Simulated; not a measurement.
# LuH2: convergence with the k mesh, part 2 of 2

Aim: hold LuH2 and all else fixed and vary the k mesh, to see how far energy and properties move.

DFT PBE; a Materials Project cell.

## Step 6: With k mesh [8, 8, 8]

input.yaml

```yaml
crystal:
  lattice:
    - [0.0, 2.4945972335, 2.4945972335]
    - [2.4945972335, 0.0, 2.4945972335]
    - [2.4945972335, 2.4945972335, 0.0]
  atoms:
    - { symbol: Lu, position: [0.0, 0.0, 0.0] }
    - { symbol: H, position: [0.25, 0.25, 0.25] }
    - { symbol: H, position: [0.75, 0.75, 0.75] }
kpoints:
  mp_grid: { grid: [8, 8, 8] }
scf:
  occupations: { method: fermi_dirac, width: 0.05 }
hamiltonian:
  xc: pbe
  pseudopotentials: { kind: all_electron, lapw: { basis_error: 0.0005 } }
output:
  forces: true
  stress: true
  eigenvalues: true
```

On the command line:

```
> dft run input.yaml --threads 1 --pin off --max-ram 4096MiB --backend cpu --events-out ev --progress --plain --runs-dir out
```

The program printed, cut to the lines that bear on the results:

```text
LAPW: plane waves up to 8.703 Å⁻¹, error target 5.0e-4 eV per atom; small_component_spin mean_spin; H in spheres of 0.710 Å, 1 of its electrons in bands, Dirac shells []; Lu in spheres of 1.451 Å, 41 of its electrons in bands, Dirac shells []
[...]
Pseudopotentials: kind: all_electron
Pseudopotential: Lu, LAPW, valence charge 41, Koelling and Harmon's equation, gaussian nucleus
Pseudopotential: H, LAPW, valence charge 1, Koelling and Harmon's equation, gaussian nucleus
Functional definition: PBE
[...]
Crystal: 3 atoms, lattice volume = 31.048 Å³
Basis set: ecut = 288.6072531948338 eV, 331 PW (Γ), exchange–correlation at level 2
Bands: 26, of which v1, the nominal top of the filled ones, is band 22 counted from 1 (21 counted from 0)
Symmetry: 48 space group operations
Space group: Fm-3m (ITA 225), of the structure as read, at distance tolerance 3.1e-5 Å
k-points: 29 of 512
[...]
the basis was enlarged: its passes take 301.7 KiB over the memory plan, 1 of 1 planned eigensolver slots
[...]
SCF iter   9: F=-396276.768228 eV  HF=-396276.768228 eV  |F-HF|=2.46e-8  |Δ(HF+E_count)|=   1.29e-7  Δρ=1.56e-5  dr2=9.13e-8  ethr=3.52e-9  ⟨swp⟩=3.0  Hψ=2308  notcnv=0
[...]
SCF converged after 9 iterations
Free energy (F): -396276.768228 eV
[...]
E sigma→0 (E₀):  -396276.763542 eV
Entropy (-TS):   -0.009371 eV (-3.124 meV/atom)
Fermi energy:    14.926876 eV
[...]
--- Forces (eV/Å), atoms counted from 1 ---
  atom   1  Lu    -0.00000000    -0.00000000     0.00000000
  atom   2  H      0.00000000     0.00000000    -0.00000000
  atom   3  H     -0.00000000    -0.00000000     0.00000000
[...]
--- Stress (GPa, compression-positive) ---
        1.757209      -0.000000       0.000000
       -0.000000       1.757209       0.000000
        0.000000       0.000000       1.757209
  P = ⅓ Tr σ = 1.7572 GPa (17.572 kbar)
--- Band table (eV; the first three rows and the last of 29) ---
[... band rows left out ...]
[...]
```

Run time: 7.5 s. Hardware: 1 thread of Arm Neoverse V2, shared host; peak memory 0.29 GiB.

Result: pressure 1.76 GPa; no gap.

## Step 7: With k mesh [8, 8, 8], PAW files

Edit input.yaml of step 6 so:

```diff
@@ -15,3 +15,3 @@
   xc: pbe
-  pseudopotentials: { kind: all_electron, lapw: { basis_error: 0.0005 } }
+  pseudopotentials: { kind: paw }
 output:
@@ -20 +20,2 @@
   eigenvalues: true
+  efg: { contact_densities: true }
```

On the command line:

```
> dft run input.yaml --threads 1 --pin off --max-ram 4096MiB --backend cpu --events-out ev --progress --plain --runs-dir out
```

The program printed, cut to the lines that bear on the results:

```text
Lu: output.efg is read without spin–orbit coupling, which moves field gradients at and beside such atoms by some per cent and up to a factor of two; PAW files take it under magnetization.noncollinear and magnetization.spin_orbit
[...]
Pseudopotentials: kind: paw
Pseudopotential: Lu, paw, valence charge 25, recommended cutoff 420 eV (normal)
Pseudopotential: H, paw, valence charge 1, recommended cutoff 420 eV (normal)
Functional definition: PBE
[...]
Crystal: 3 atoms, lattice volume = 31.048 Å³
Basis set: ecut = 420 eV, 609 PW (Γ), exchange–correlation on 48×48×48 points (8 copies of the dense FFT grid, shifted against one another)
Bands: 18, of which v1, the nominal top of the filled ones, is band 14 counted from 1 (13 counted from 0)
Symmetry: 48 space group operations
Space group: Fm-3m (ITA 225), of the structure as read, at distance tolerance 3.1e-5 Å
k-points: 29 of 512
[...]
--- Stress (GPa, compression-positive) ---
        1.774041       0.000000      -0.000000
       -0.000000       1.774041       0.000000
        0.000000       0.000000       1.774041
  P = ⅓ Tr σ = 1.7740 GPa (17.740 kbar)
--- PAW observables at the nuclei: V_zz in 10²¹ V/m², potentials from the cell's mean, atoms counted from 1 ---
  atom   1  Lu V_zz =    -0.000000   η = 0.0000   by run symmetry: forbidden
            electrostatic potential = -13869.123989 V   contact ρ = 6964832.603661 e/Å³
  atom   2  H  V_zz =    +0.000000   η = 0.0000   by run symmetry: forbidden
            electrostatic potential = -48.853561 V   contact ρ = 2.967743 e/Å³
  atom   3  H  V_zz =    -0.000000   η = 0.0000   by run symmetry: forbidden
            electrostatic potential = -48.853561 V   contact ρ = 2.967743 e/Å³
--- Band table (eV; the first three rows and the last of 29) ---
  k-point 0: bands = ["-42.3907", "-12.9149", "-12.9149", "-12.9149", "4.2580", "8.4783", "8.8181", "8.8181", "8.8181", "8.8924", "8.8924", "8.8924", "13.1310", "15.1335", "15.1335", "15.1335", "18.0236", "18.0236"]
[...]
```

Wall time 2.6 s (1 thread of Arm Neoverse V2, shared host); peak memory 0.34 GiB.

Read from it: pressure 1.77 GPa; no gap.

## Step 8: With k mesh [15, 15, 15]

Edit input.yaml of step 7 so:

```diff
@@ -10,3 +10,3 @@
 kpoints:
-  mp_grid: { grid: [8, 8, 8] }
+  mp_grid: { grid: [15, 15, 15] }
 scf:
@@ -15,3 +15,3 @@
   xc: pbe
-  pseudopotentials: { kind: paw }
+  pseudopotentials: { kind: all_electron, lapw: { basis_error: 0.0005 } }
 output:
@@ -20,2 +20 @@
   eigenvalues: true
-  efg: { contact_densities: true }
```

On the command line:

```
> dft run input.yaml --threads 1 --pin off --max-ram 4096MiB --backend cpu --events-out ev --progress --plain --runs-dir out
```

The program printed, cut to the lines that bear on the results:

```text
LAPW: plane waves up to 8.703 Å⁻¹, error target 5.0e-4 eV per atom; small_component_spin mean_spin; H in spheres of 0.710 Å, 1 of its electrons in bands, Dirac shells []; Lu in spheres of 1.451 Å, 41 of its electrons in bands, Dirac shells []
[...]
Pseudopotentials: kind: all_electron
Pseudopotential: Lu, LAPW, valence charge 41, Koelling and Harmon's equation, gaussian nucleus
Pseudopotential: H, LAPW, valence charge 1, Koelling and Harmon's equation, gaussian nucleus
Functional definition: PBE
[...]
Crystal: 3 atoms, lattice volume = 31.048 Å³
Basis set: ecut = 288.6072531948338 eV, 331 PW (Γ), exchange–correlation at level 2
Bands: 26, of which v1, the nominal top of the filled ones, is band 22 counted from 1 (21 counted from 0)
Symmetry: 48 space group operations
Space group: Fm-3m (ITA 225), of the structure as read, at distance tolerance 3.1e-5 Å
k-points: 120 of 3375
[...]
the basis was enlarged: its passes take 301.7 KiB over the memory plan, 1 of 1 planned eigensolver slots
[...]
SCF iter   9: F=-396276.775615 eV  HF=-396276.775615 eV  |F-HF|=2.54e-8  |Δ(HF+E_count)|=   1.23e-7  Δρ=1.56e-5  dr2=9.08e-8  ethr=3.55e-9  ⟨swp⟩=3.0  Hψ=9555  notcnv=0
[...]
SCF converged after 9 iterations
Free energy (F): -396276.775615 eV
[...]
E sigma→0 (E₀):  -396276.773686 eV
Entropy (-TS):   -0.003859 eV (-1.286 meV/atom)
Fermi energy:    14.908669 eV
[...]
--- Forces (eV/Å), atoms counted from 1 ---
  atom   1  Lu    -0.00000000     0.00000000    -0.00000000
  atom   2  H      0.00000000     0.00000000    -0.00000000
  atom   3  H      0.00000000    -0.00000000    -0.00000000
[...]
--- Stress (GPa, compression-positive) ---
        1.708542       0.000000      -0.000000
        0.000000       1.708542      -0.000000
       -0.000000      -0.000000       1.708542
  P = ⅓ Tr σ = 1.7085 GPa (17.085 kbar)
--- Band table (eV; the first three rows and the last of 120) ---
[... band rows left out ...]
[...]
```

Run time: 26 s. Hardware: 1 thread of Arm Neoverse V2, shared host; peak memory 0.5 GiB.

Read from it: pressure 1.71 GPa; no gap.

## Step 9: With k mesh [15, 15, 15], PAW files

Edit input.yaml of step 8 so:

```diff
@@ -15,3 +15,3 @@
   xc: pbe
-  pseudopotentials: { kind: all_electron, lapw: { basis_error: 0.0005 } }
+  pseudopotentials: { kind: paw }
 output:
@@ -20 +20,6 @@
   eigenvalues: true
+  efg: { contact_densities: true }
+  write_density: true
+  write_potential: true
+  elf: true
+  volumetric_format: npy
```

On the command line:

```
> dft run input.yaml --threads 1 --pin off --max-ram 4096MiB --backend cpu --events-out ev --progress --plain --runs-dir out
```

The program printed, cut to the lines that bear on the results:

```text
Lu: output.efg is read without spin–orbit coupling, which moves field gradients at and beside such atoms by some per cent and up to a factor of two; PAW files take it under magnetization.noncollinear and magnetization.spin_orbit
[...]
Pseudopotentials: kind: paw
Pseudopotential: Lu, paw, valence charge 25, recommended cutoff 420 eV (normal)
Pseudopotential: H, paw, valence charge 1, recommended cutoff 420 eV (normal)
Functional definition: PBE
[...]
Crystal: 3 atoms, lattice volume = 31.048 Å³
Basis set: ecut = 420 eV, 609 PW (Γ), exchange–correlation on 48×48×48 points (8 copies of the dense FFT grid, shifted against one another)
Bands: 18, of which v1, the nominal top of the filled ones, is band 14 counted from 1 (13 counted from 0)
Symmetry: 48 space group operations
Space group: Fm-3m (ITA 225), of the structure as read, at distance tolerance 3.1e-5 Å
k-points: 120 of 3375
[...]
        1.725488      -0.000000       0.000000
       -0.000000       1.725488      -0.000000
        0.000000      -0.000000       1.725488
  P = ⅓ Tr σ = 1.7255 GPa (17.255 kbar)
--- PAW observables at the nuclei: V_zz in 10²¹ V/m², potentials from the cell's mean, atoms counted from 1 ---
  atom   1  Lu V_zz =    +0.000000   η = 0.0000   by run symmetry: forbidden
            electrostatic potential = -13869.121481 V   contact ρ = 6964832.678701 e/Å³
  atom   2  H  V_zz =    -0.000000   η = 0.0000   by run symmetry: forbidden
            electrostatic potential = -48.852660 V   contact ρ = 2.967660 e/Å³
  atom   3  H  V_zz =    -0.000000   η = 0.0000   by run symmetry: forbidden
            electrostatic potential = -48.852660 V   contact ρ = 2.967660 e/Å³
--- Band table (eV; the first three rows and the last of 120) ---
  k-point 0: bands = ["-42.3926", "-12.9166", "-12.9166", "-12.9166", "4.2577", "8.4768", "8.8165", "8.8165", "8.8165", "8.8908", "8.8908", "8.8908", "13.1305", "15.1327", "15.1327", "15.1327", "18.0228", "18.0228"]
[...]
```

Wall time 5.8 s (1 thread of Arm Neoverse V2, shared host); peak memory 0.41 GiB.

This run gives: pressure 1.73 GPa; no gap.

## Step 10: The sweep in one table

```
        k mesh  energy from the last row of the method (meV/atom)  pressure (GPa)  SCF cycles, all passes   time
   3×3×3, LAPW                                              24.13            2.62                       8  2.1 s
    3×3×3, PAW                                              24.14            2.63                       6  1.9 s
   6×6×6, LAPW                                               0.52            1.72                       8  4.5 s
    6×6×6, PAW                                               0.53            1.74                       6  2.5 s
   8×8×8, LAPW                                               3.38            1.76                       9  7.5 s
    8×8×8, PAW                                               3.39            1.77                       6  2.6 s
15×15×15, LAPW                                               0.00            1.71                       9   26 s
 15×15×15, PAW                                               0.00            1.73                       6  5.8 s
```

Energies are those extrapolated to zero smearing.

## Step 11: Outcome

This closing draws on all 2 parts.

| quantity | value |
| --- | --- |
| energy error of the loosest run (LAPW) | 24.1 meV/atom |
| within 1 meV/atom from | no run before the tightest |
| pressure, lowest to highest (LAPW) | 1.71 to 2.62 GPa |

What this shows: At the loosest setting in the table the energy misses the tightest run by 24.1 meV/atom; even the run before the tightest is more than 1 meV/atom away, so the sweep hasn't shown convergence. Without a gap the Fermi surface must be resolved, so the energy converges slowly and unevenly with the mesh. The pressure spans 0.91 GPa (LAPW). The tightest run took 26 s against 2.1 s for the loosest. Spin-orbit coupling is left out, though the cell holds Lu; in elements this heavy it can shift bands and gaps by tenths of an eV.
